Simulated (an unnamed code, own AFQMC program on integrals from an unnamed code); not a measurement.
# SiGeH₃ (quartet): quantum Monte Carlo beside coupled cluster, cc-pVDZ

How near does AFQMC come to the top of the ladder for SiGeH₃ (quartet)?


The runs, in order: PBE (unrestricted); r2SCAN (unrestricted); CCSD(T) on UHF; PBE0 (unrestricted); B3LYP (unrestricted); CCSDT(Q) on UHF; wB97M-V (unrestricted); B2PLYP (unrestricted); CCSD(T) on UHF; CCSD(T) on UHF; PBE (unrestricted); r2SCAN (unrestricted); PBE0 (unrestricted); B3LYP (unrestricted); wB97M-V (unrestricted); B2PLYP (unrestricted); Phaseless AFQMC, CISD trial on UHF.

3 further runs of the same task are left out: 3 that didn't finish.

## 1. The system

The geometry is a PBE0/def2-TZVP stationary point (not a proven minimum) of the parent state, kept for this charge and spin. No spin-orbit coupling is included. The filled d shell of Ge may be among the frozen orbitals whatever the setting's name suggests; the logs give the count.

5 atoms, charge 0, spin multiplicity 4.

Atoms are counted from 1 here; the program's logs count them from 0.

Bond lengths: Si1–Ge2 2.352 Å, Si1–H3 1.492 Å, Si1–H4 1.492 Å, Ge2–H5 1.595 Å. Angles: Ge2–Si1–H3 129.6°, Ge2–Si1–H4 123.5°, H3–Si1–H4 106.9°, Si1–Ge2–H5 86.6°.

## 2. PBE (unrestricted)

in.yaml reads:

```yaml
crystal:
  periodic: [false, false, false]
  atoms:
    - {symbol: Si, position_ang: [0.000000, 0.018056, 1.651607]}
    - {symbol: Ge, position_ang: [0.000000, -0.028376, -0.700224]}
    - {symbol: H, position_ang: [0.000000, 1.185718, 2.580640]}
    - {symbol: H, position_ang: [0.000000, -1.209392, 2.499223]}
    - {symbol: H, position_ang: [0.000000, 1.565561, -0.637062]}
basis:
  gaussian: {orbitals: cc-pVDZ}
magnetization: {spin_polarized: true, initial_magnetization: 3}
hamiltonian: {xc: {name: PBE}}
output: {orbitals: {seedname: orbitals}}
```

Started as:

```
dft run in.yaml --threads 1 --pin off --events-out ev --progress --plain --max-ram 8192MiB --backend cpu
```

What it wrote:

```text
Functional definition: PBE
  name "PBE"
  cite "Perdew, Burke & Ernzerhof, Phys. Rev. Lett. 77, 3865 (1996) doi:10.1103/PhysRevLett.77.3865"
  parent pbe
  parameter kappa = 0.804
  parameter beta = 0.06672455060314922
  exchange = pbe_x(kappa = kappa, mu = beta*pi^2/3)
  correlation = pbe_c(beta = beta)
787 factors; their error is unknown
mean field evaluation 1: about -64425.4621 eV, gradient 1.1e1 eV
mean field evaluation 2: about -64424.6878 eV, gradient 1.3e1 eV
mean field evaluation 4: about -64426.4922 eV, gradient 7.6e-1 eV
mean field evaluation 8: about -64426.4868 eV, gradient 1.7e-2 eV
mean field evaluation 16: about -64424.4030 eV, gradient 7.2e0 eV
mean field -64426.48679203 eV, -2367.6297197660 hartree, gradient 5.8e-5 eV, S^2 3.756521; 1 other end points of the search recorded, 0 dependent functions left out
reference -64426.48682614 eV, -2367.6297210195 hartree; 26, 23 occupied and 34, 37 virtual orbitals, 787 factors
Total energy: -64426.48682614 eV, -2367.6297210195 hartree
```

Run time: 2.2 s. Hardware: 1 thread of AMD EPYC 7R13 (Zen 3), shared host; peak memory 1.6 GiB.

From the report: ⟨S²⟩ of the determinant 3.757 (pure quartet: 3.75).

## 3. r2SCAN (unrestricted)

in.yaml: that of step 2 with these lines changed.

```diff
@@ -11,3 +11,2 @@
 magnetization: {spin_polarized: true, initial_magnetization: 3}
-hamiltonian: {xc: {name: PBE}}
-output: {orbitals: {seedname: orbitals}}
+hamiltonian: {xc: {name: r2SCAN}}
```

Same command.

What it wrote:

```text
Functional definition: r2SCAN
  name "r2SCAN"
  cite "Furness, Kaplan, Ning, Perdew & Sun, J. Phys. Chem. Lett. 11, 8208 (2020) doi:10.1021/acs.jpclett.0c02405"
  cite "Furness, Kaplan, Ning, Perdew & Sun, J. Phys. Chem. Lett. 11, 9248 (2020) doi:10.1021/acs.jpclett.0c03077"
  parent r2scan
  parameter k0 = 0.174
  parameter k1 = 0.065
  parameter a1 = 4.9479
  exchange = r2scan_x(k0 = k0, k1 = k1, a1 = a1)
  correlation = r2scan_c
787 factors; their error is unknown
mean field evaluation 1: about -64437.5743 eV, gradient 9.0e0 eV
mean field evaluation 2: about -64437.5456 eV, gradient 9.0e0 eV
mean field evaluation 4: about -64438.3464 eV, gradient 3.8e-1 eV
mean field evaluation 8: about -64438.3397 eV, gradient 5.6e-2 eV
mean field evaluation 16: about -64438.3398 eV, gradient 3.5e-5 eV
mean field -64438.33975518 eV, -2368.0653081273 hartree, gradient 3.5e-5 eV, S^2 3.764087; 0 other end points of the search recorded, 0 dependent functions left out
reference -64438.33976620 eV, -2368.0653085323 hartree; 26, 23 occupied and 34, 37 virtual orbitals, 787 factors
Total energy: -64438.33976620 eV, -2368.0653085323 hartree
```

It took 4.4 s on 1 thread of AMD EPYC 7R13 (Zen 3), shared host; peak memory 1.6 GiB.

From the report: ⟨S²⟩ of the determinant 3.764 (pure quartet: 3.75).

## 4. CCSD(T) on UHF

in.yaml: that of step 3 with these lines changed.

```diff
@@ -11,2 +11,2 @@
 magnetization: {spin_polarized: true, initial_magnetization: 3}
-hamiltonian: {xc: {name: r2SCAN}}
+correlation: {method: ccsd_t, electrons: outside_noble_gas, hamiltonian_folder: ham}
```

Started as:

```
dft run in.yaml --threads 1 --pin off --events-out ev --progress --plain --max-ram 24576MiB --backend cuda --devices 0, --max-vram 18GiB
```

What it wrote, shortened:

```text
Functional definition: HF
  name "HF"
  cite "Fock, Z. Phys. 61, 126 (1930) doi:10.1007/BF01340294"
  parent pbe
[...]
641 factors; integrals over basis functions are off by at most 1.4e-3 eV
[...]
mean field -64378.92685015 eV, -2365.8819241389 hartree, gradient 2.5e-6 eV, S^2 3.778744; 2 other end points of the search recorded, 0 dependent functions left out
determinant -64378.92685015 eV, -2365.8819241389 hartree, with singles and doubles -64383.99072873 eV, -2366.0680182445 hartree
determinant -64376.75561611 eV, -2365.8021327598 hartree, with singles and doubles -64382.06373731 eV, -2365.9972026160 hartree
determinant -64376.33760512 eV, -2365.7867711394 hartree, with singles and doubles -64381.64509623 eV, -2365.9818178402 hartree
19 core orbitals not correlated: weight in the atoms' cores, before any rotation towards them, 1.000 or more for the frozen orbitals, at most 0.000 for the correlated occupied ones
reference -64378.92685015 eV, -2365.8819241389 hartree; 7, 4 occupied and 34, 37 virtual orbitals, 641 factors
second order -3.99935391 eV of doubles, -0.00000000 eV of singles
cycle   1  -5.06398409 eV  change   -1.1e-4 eV  update   6.0e-4
[...]
cycle   8  -5.06419614 eV  change    1.2e-5 eV  update   5.1e-6
perturbative correction -0.13966273 eV, -0.0051325108 hartree
Total energy: -64384.13070902 eV, -2366.0731624252 hartree
```

It took 7 s on 1 × NVIDIA H100 80GB HBM3 with 1 thread of AMD EPYC 7R13 (Zen 3), shared host; peak host memory 1.6 GiB.

From the report: ⟨S²⟩ of the determinant 3.779 (pure quartet: 3.75); correlation -5.2039 eV; T1 0.017; largest double amplitude 0.03.

This run also writes the integrals to the folder ham.

## 5. PBE0 (unrestricted)

in.yaml: that of step 4 with these lines changed.

```diff
@@ -11,2 +11,3 @@
 magnetization: {spin_polarized: true, initial_magnetization: 3}
-correlation: {method: ccsd_t, electrons: outside_noble_gas, hamiltonian_folder: ham}
+hamiltonian: {xc: {name: PBE0}}
+output: {orbitals: {seedname: orbitals}}
```

Started as:

```
dft run in.yaml --threads 1 --pin off --events-out ev --progress --plain --max-ram 8192MiB --backend cpu
```

What it wrote:

```text
Functional definition: PBE0
  name "PBE0"
  cite "Adamo & Barone, J. Chem. Phys. 110, 6158 (1999) doi:10.1063/1.478522"
  cite "Perdew, Burke & Ernzerhof, Phys. Rev. Lett. 77, 3865 (1996) doi:10.1103/PhysRevLett.77.3865"
  parent pbe
  parameter a = 0.25
  parameter kappa = 0.804
  parameter beta = 0.06672455060314922
  exchange = (1 - a)*pbe_x(kappa = kappa, mu = beta*pi^2/3) + a*exact_x
  correlation = pbe_c(beta = beta)
641 factors; integrals over basis functions are off by at most 1.4e-3 eV
mean field evaluation 1: about -64428.2473 eV, gradient 7.5e0 eV
mean field evaluation 2: about -64428.4944 eV, gradient 5.7e0 eV
mean field evaluation 4: about -64428.8125 eV, gradient 2.6e-1 eV
mean field evaluation 8: about -64428.8469 eV, gradient 1.6e-2 eV
mean field evaluation 16: about -64428.8469 eV, gradient 1.4e-4 eV
mean field -64428.84686743 eV, -2367.7164509370 hartree, gradient 2.1e-5 eV, S^2 3.759245; 0 other end points of the search recorded, 0 dependent functions left out
reference -64428.84689306 eV, -2367.7164518791 hartree; 26, 23 occupied and 34, 37 virtual orbitals, 641 factors
Total energy: -64428.84689306 eV, -2367.7164518791 hartree
```

Wall time 2.3 s (1 thread of AMD EPYC 7R13 (Zen 3), shared host); peak memory 1.6 GiB.

From the report: ⟨S²⟩ of the determinant 3.759 (pure quartet: 3.75).

## 6. B3LYP (unrestricted)

in.yaml: that of step 5 with these lines changed.

```diff
@@ -11,3 +11,2 @@
 magnetization: {spin_polarized: true, initial_magnetization: 3}
-hamiltonian: {xc: {name: PBE0}}
-output: {orbitals: {seedname: orbitals}}
+hamiltonian: {xc: {name: B3LYP}}
```

The command is unchanged.

What it wrote, shortened:

```text
Functional definition: B3LYP
  name "B3LYP"
  cite "Stephens, Devlin, Chabalowski & Frisch, J. Phys. Chem. 98, 11623 (1994) doi:10.1021/j100096a001"
  cite "Becke, Phys. Rev. A 38, 3098 (1988) doi:10.1103/PhysRevA.38.3098"
  cite "Lee, Yang & Parr, Phys. Rev. B 37, 785 (1988) doi:10.1103/PhysRevB.37.785"
  cite "Vosko, Wilk & Nusair, Can. J. Phys. 58, 1200 (1980) doi:10.1139/p80-159"
[...]
641 factors; integrals over basis functions are off by at most 1.4e-3 eV
[...]
mean field -64441.03096283 eV, -2368.1642081845 hartree, gradient 1.7e-5 eV, S^2 3.756245; 0 other end points of the search recorded, 0 dependent functions left out
reference -64441.03118619 eV, -2368.1642163929 hartree; 26, 23 occupied and 34, 37 virtual orbitals, 641 factors
Total energy: -64441.03118619 eV, -2368.1642163929 hartree
```

Wall time 2.5 s (1 thread of AMD EPYC 7R13 (Zen 3), shared host); peak memory 1.6 GiB.

From the report: ⟨S²⟩ of the determinant 3.756 (pure quartet: 3.75).

## 7. CCSDT(Q) on UHF

in.yaml: that of step 6 with these lines changed.

```diff
@@ -11,2 +11,2 @@
 magnetization: {spin_polarized: true, initial_magnetization: 3}
-hamiltonian: {xc: {name: B3LYP}}
+correlation: {method: ccsdt_q, electrons: outside_noble_gas}
```

Started as:

```
dft run in.yaml --threads 1 --pin off --events-out ev --progress --plain --max-ram 24576MiB --backend cuda --devices 0, --max-vram 18GiB
```

What it wrote, shortened:

```text
Functional definition: HF
  name "HF"
  cite "Fock, Z. Phys. 61, 126 (1930) doi:10.1007/BF01340294"
  parent pbe
[...]
1185 factors; integrals over basis functions are off by at most 1.8e-7 eV
[...]
mean field -64378.92695243 eV, -2365.8819278977 hartree, gradient 2.3e-6 eV, S^2 3.778744; 2 other end points of the search recorded, 0 dependent functions left out
determinant -64378.92695243 eV, -2365.8819278977 hartree, with singles and doubles -64383.99081840 eV, -2366.0680215398 hartree
determinant -64376.75573128 eV, -2365.8021369922 hartree, with singles and doubles -64382.06383623 eV, -2365.9972062512 hartree
determinant -64376.33770619 eV, -2365.7867748535 hartree, with singles and doubles -64381.64519080 eV, -2365.9818213153 hartree
19 core orbitals not correlated: weight in the atoms' cores, before any rotation towards them, 1.000 or more for the frozen orbitals, at most 0.000 for the correlated occupied ones
reference -64378.92695243 eV, -2365.8819278977 hartree; 7, 4 occupied and 34, 37 virtual orbitals, 1185 factors
second order -3.99938179 eV of doubles, -0.00000000 eV of singles
cycle   1  -4.74560779 eV  change   -7.5e-1 eV  update   7.9e-2
[...]
cycle  19  -5.23873593 eV  change   -1.4e-6 eV  update   8.1e-7
perturbative correction -0.00633274 eV, -0.0002327238 hartree
Total energy: -64384.17202109 eV, -2366.0746806159 hartree
```

Run time: 11 s. Hardware: 1 × NVIDIA H100 80GB HBM3 with 1 thread of AMD EPYC 7R13 (Zen 3), shared host; peak host memory 1.6 GiB.

From the report: ⟨S²⟩ of the determinant 3.779 (pure quartet: 3.75); correlation -5.2451 eV; T1 0.018; largest double amplitude 0.05.

## 8. wB97M-V (unrestricted)

in.yaml: that of step 7 with these lines changed.

```diff
@@ -11,2 +11,3 @@
 magnetization: {spin_polarized: true, initial_magnetization: 3}
-correlation: {method: ccsdt_q, electrons: outside_noble_gas}
+hamiltonian: {xc: {name: wB97M-V}}
+output: {orbitals: {seedname: orbitals}}
```

Started as:

```
dft run in.yaml --threads 1 --pin off --events-out ev --progress --plain --max-ram 8192MiB --backend cpu
```

What it wrote, shortened:

```text
Functional definition: wB97M-V
  name "wB97M-V"
  cite "Mardirossian & Head-Gordon, J. Chem. Phys. 144, 214110 (2016) doi:10.1063/1.4952647"
  cite "Becke, J. Chem. Phys. 107, 8554 (1997) doi:10.1063/1.475007"
  cite "Vydrov & Van Voorhis, J. Chem. Phys. 133, 244103 (2010) doi:10.1063/1.3521275"
  # Of w^i u^j: cxij and so on, Table III.
[...]
  gx(w, u) = 1 - cx + cx01*u + cx10*w
  gss(w, u) = css00 + css04*u^4 + css10*w + css20*w^2 + css43*w^4*u^3
  gos(w, u) = cos00 + cos10*w + (cos20 + cos21*u)*w^2 + (cos60 + cos61*u)*w^6
[...]
      + integral(e_c_pw_mod_opposite_spin*gos(b97_w_opposite, b97_u_opposite)) + vv10(b, c)
641 factors; integrals over basis functions are off by at most 1.4e-3 eV
203 factors; integrals over basis functions are off by at most 6.7e-6 eV
[...]
mean field -64435.09471232 eV, -2367.9460550019 hartree, gradient 4.6e-5 eV, S^2 3.755181; 0 other end points of the search recorded, 0 dependent functions left out
reference -64435.09474796 eV, -2367.9460563117 hartree; 26, 23 occupied and 34, 37 virtual orbitals, 641 factors
Total energy: -64435.09474796 eV, -2367.9460563117 hartree
```

Run time: 10 s. Hardware: 1 thread of AMD EPYC 7R13 (Zen 3), shared host; peak memory 1.6 GiB.

From the report: ⟨S²⟩ of the determinant 3.755 (pure quartet: 3.75).

## 9. B2PLYP (unrestricted)

in.yaml: that of step 8 with these lines changed.

```diff
@@ -11,3 +11,3 @@
 magnetization: {spin_polarized: true, initial_magnetization: 3}
-hamiltonian: {xc: {name: wB97M-V}}
-output: {orbitals: {seedname: orbitals}}
+hamiltonian: {xc: {name: B2PLYP}}
+correlation: {electrons: outside_noble_gas}
```

Launched as before.

What it wrote, shortened:

```text
Functional definition: B2PLYP
  name "B2PLYP"
  cite "Grimme, J. Chem. Phys. 124, 034108 (2006) doi:10.1063/1.2148954"
  cite "Becke, Phys. Rev. A 38, 3098 (1988) doi:10.1103/PhysRevA.38.3098"
  cite "Lee, Yang & Parr, Phys. Rev. B 37, 785 (1988) doi:10.1103/PhysRevB.37.785"
[...]
641 factors; integrals over basis functions are off by at most 1.4e-3 eV
[...]
mean field -64422.77252134 eV, -2367.4932228356 hartree, gradient 6.6e-6 eV, S^2 3.762670; 0 other end points of the search recorded, 0 dependent functions left out
19 core orbitals not correlated: weight in the atoms' cores, before any rotation towards them, 0.999 or more for the frozen orbitals, at most 0.000 for the correlated occupied ones
reference -64422.77266383 eV, -2367.4932280722 hartree; 7, 4 occupied and 34, 37 virtual orbitals, 641 factors
second order -5.14861555 eV of doubles, -0.00000000 eV of singles
Total energy: -64424.16279003 eV, -2367.5443142677 hartree
```

It took 2.7 s on 1 thread of AMD EPYC 7R13 (Zen 3), shared host; peak memory 1.6 GiB.

From the report: ⟨S²⟩ of the determinant 3.763 (pure quartet: 3.75).

## 10. CCSD(T) on UHF

in.yaml: that of step 9 with these lines changed.

```diff
@@ -9,5 +9,4 @@
 basis:
-  gaussian: {orbitals: cc-pVDZ}
+  gaussian: {orbitals: def2-TZVPP}
 magnetization: {spin_polarized: true, initial_magnetization: 3}
-hamiltonian: {xc: {name: B2PLYP}}
-correlation: {electrons: outside_noble_gas}
+correlation: {method: ccsd_t, electrons: outside_noble_gas}
```

Started as:

```
dft run in.yaml --threads 1 --pin off --events-out ev --progress --plain --max-ram 24576MiB --backend cuda --devices 0, --max-vram 18GiB
```

What it wrote, shortened:

```text
Functional definition: HF
  name "HF"
  cite "Fock, Z. Phys. 61, 126 (1930) doi:10.1007/BF01340294"
  parent pbe
[...]
793 factors; integrals over basis functions are off by at most 1.1e-3 eV
[...]
mean field -64380.07100007 eV, -2365.9239708729 hartree, gradient 5.9e-6 eV, S^2 3.782951; 2 other end points of the search recorded, 0 dependent functions left out
determinant -64380.07100007 eV, -2365.9239708729 hartree, with singles and doubles -64386.24937429 eV, -2366.1510219378 hartree
determinant -64377.91522665 eV, -2365.8447476611 hartree, with singles and doubles -64384.33791103 eV, -2366.0807769585 hartree
determinant -64377.60142160 eV, -2365.8332155384 hartree, with singles and doubles -64384.03267976 eV, -2366.0695599165 hartree
19 core orbitals not correlated: weight in the atoms' cores, before any rotation towards them, 1.000 or more for the frozen orbitals, at most 0.000 for the correlated occupied ones
reference -64380.07100007 eV, -2365.9239708729 hartree; 7, 4 occupied and 106, 109 virtual orbitals, 793 factors
second order -5.01169559 eV of doubles, -0.00000000 eV of singles
cycle   1  -6.04471159 eV  change   -4.2e-1 eV  update   2.1e-2
[...]
cycle   9  -6.06257846 eV  change    9.5e-6 eV  update   1.3e-5
perturbative correction -0.22780598 eV, -0.0083717155 hartree
Total energy: -64386.36138451 eV, -2366.1551382375 hartree
```

Wall time 9 s (1 × NVIDIA H100 80GB HBM3 with 1 thread of AMD EPYC 7R13 (Zen 3), shared host); peak host memory 1.6 GiB.

From the report: ⟨S²⟩ of the determinant 3.783 (pure quartet: 3.75); correlation -6.2904 eV; T1 0.020; largest double amplitude 0.03.

## 11. CCSD(T) on UHF

in.yaml: that of step 10 with these lines changed.

```diff
@@ -9,3 +9,3 @@
 basis:
-  gaussian: {orbitals: def2-TZVPP}
+  gaussian: {orbitals: "def2-QZVPP.json"}
 magnetization: {spin_polarized: true, initial_magnetization: 3}
```

Launched as before.

What it wrote, shortened:

```text
Functional definition: HF
  name "HF"
  cite "Fock, Z. Phys. 61, 126 (1930) doi:10.1007/BF01340294"
  parent pbe
[...]
1538 factors; integrals over basis functions are off by at most 1.0e-3 eV
[...]
mean field -64381.45607768 eV, -2365.9748715366 hartree, gradient 4.1e-6 eV, S^2 3.783744; 2 other end points of the search recorded, 0 dependent functions left out
determinant -64381.45607768 eV, -2365.9748715366 hartree, with singles and doubles -64388.00980050 eV, -2366.2157164079 hartree
determinant -64379.31881197 eV, -2365.8963284701 hartree, with singles and doubles -64386.11913848 eV, -2366.1462358601 hartree
determinant -64379.04655817 eV, -2365.8863233277 hartree, with singles and doubles -64385.85162743 eV, -2366.1364050105 hartree
19 core orbitals not correlated: weight in the atoms' cores, before any rotation towards them, 1.000 or more for the frozen orbitals, at most 0.000 for the correlated occupied ones
reference -64381.45607768 eV, -2365.9748715366 hartree; 7, 4 occupied and 223, 226 virtual orbitals, 1538 factors
second order -5.36902512 eV of doubles, -0.00000000 eV of singles
cycle   1  -6.31831725 eV  change   -5.8e-1 eV  update   2.5e-2
[...]
cycle  11  -6.34523285 eV  change   -3.4e-6 eV  update   8.1e-6
perturbative correction -0.25711548 eV, -0.0094488198 hartree
Total energy: -64388.05842602 eV, -2366.2175033626 hartree
```

Wall time 16 s (1 × NVIDIA H100 80GB HBM3 with 1 thread of AMD EPYC 7R13 (Zen 3), shared host); peak host memory 1.6 GiB.

From the report: ⟨S²⟩ of the determinant 3.784 (pure quartet: 3.75); correlation -6.6023 eV; T1 0.020; largest double amplitude 0.03.

## 12. PBE (unrestricted)

in.yaml: that of step 11 with these lines changed.

```diff
@@ -9,4 +9,5 @@
 basis:
-  gaussian: {orbitals: "def2-QZVPP.json"}
+  gaussian: {orbitals: def2-TZVP}
 magnetization: {spin_polarized: true, initial_magnetization: 3}
-correlation: {method: ccsd_t, electrons: outside_noble_gas}
+hamiltonian: {xc: {name: PBE}}
+output: {orbitals: {seedname: orbitals}}
```

Started as:

```
dft run in.yaml --threads 1 --pin off --events-out ev --progress --plain --max-ram 8192MiB --backend cpu
```

What it wrote:

```text
Functional definition: PBE
  name "PBE"
  cite "Perdew, Burke & Ernzerhof, Phys. Rev. Lett. 77, 3865 (1996) doi:10.1103/PhysRevLett.77.3865"
  parent pbe
  parameter kappa = 0.804
  parameter beta = 0.06672455060314922
  exchange = pbe_x(kappa = kappa, mu = beta*pi^2/3)
  correlation = pbe_c(beta = beta)
742 factors; their error is unknown
mean field evaluation 1: about -64425.9180 eV, gradient 1.9e1 eV
mean field evaluation 2: about -64422.6505 eV, gradient 3.0e1 eV
mean field evaluation 4: about -64427.6506 eV, gradient 1.7e0 eV
mean field evaluation 8: about -64427.6757 eV, gradient 7.1e-2 eV
mean field evaluation 16: about -64427.6592 eV, gradient 4.5e-5 eV
mean field evaluation 32: about -64427.1159 eV, gradient 2.1e0 eV
mean field -64427.65918210 eV, -2367.6728043062 hartree, gradient 1.7e-5 eV, S^2 3.757811; 1 other end points of the search recorded, 0 dependent functions left out
reference -64427.65921998 eV, -2367.6728056984 hartree; 26, 23 occupied and 77, 80 virtual orbitals, 742 factors
Total energy: -64427.65921998 eV, -2367.6728056984 hartree
```

Run time: 3.9 s. Hardware: 1 thread of AMD EPYC 7R13 (Zen 3), shared host; peak memory 1.6 GiB.

From the report: ⟨S²⟩ of the determinant 3.758 (pure quartet: 3.75).

## 13. r2SCAN (unrestricted)

in.yaml: that of step 12 with these lines changed.

```diff
@@ -11,3 +11,2 @@
 magnetization: {spin_polarized: true, initial_magnetization: 3}
-hamiltonian: {xc: {name: PBE}}
-output: {orbitals: {seedname: orbitals}}
+hamiltonian: {xc: {name: r2SCAN}}
```

The command is unchanged.

What it wrote:

```text
Functional definition: r2SCAN
  name "r2SCAN"
  cite "Furness, Kaplan, Ning, Perdew & Sun, J. Phys. Chem. Lett. 11, 8208 (2020) doi:10.1021/acs.jpclett.0c02405"
  cite "Furness, Kaplan, Ning, Perdew & Sun, J. Phys. Chem. Lett. 11, 9248 (2020) doi:10.1021/acs.jpclett.0c03077"
  parent r2scan
  parameter k0 = 0.174
  parameter k1 = 0.065
  parameter a1 = 4.9479
  exchange = r2scan_x(k0 = k0, k1 = k1, a1 = a1)
  correlation = r2scan_c
742 factors; their error is unknown
mean field evaluation 1: about -64438.2135 eV, gradient 1.5e1 eV
mean field evaluation 2: about -64437.4690 eV, gradient 2.0e1 eV
mean field evaluation 4: about -64439.5191 eV, gradient 6.7e-1 eV
mean field evaluation 8: about -64439.5085 eV, gradient 3.3e-2 eV
mean field evaluation 16: about -64439.5085 eV, gradient 1.0e-4 eV
mean field -64439.50851505 eV, -2368.1082592603 hartree, gradient 3.7e-5 eV, S^2 3.766768; 0 other end points of the search recorded, 0 dependent functions left out
reference -64439.50852838 eV, -2368.1082597502 hartree; 26, 23 occupied and 77, 80 virtual orbitals, 742 factors
Total energy: -64439.50852838 eV, -2368.1082597502 hartree
```

It took 6.5 s on 1 thread of AMD EPYC 7R13 (Zen 3), shared host; peak memory 1.6 GiB.

From the report: ⟨S²⟩ of the determinant 3.767 (pure quartet: 3.75).

(Part 1 of 2 ends here.)
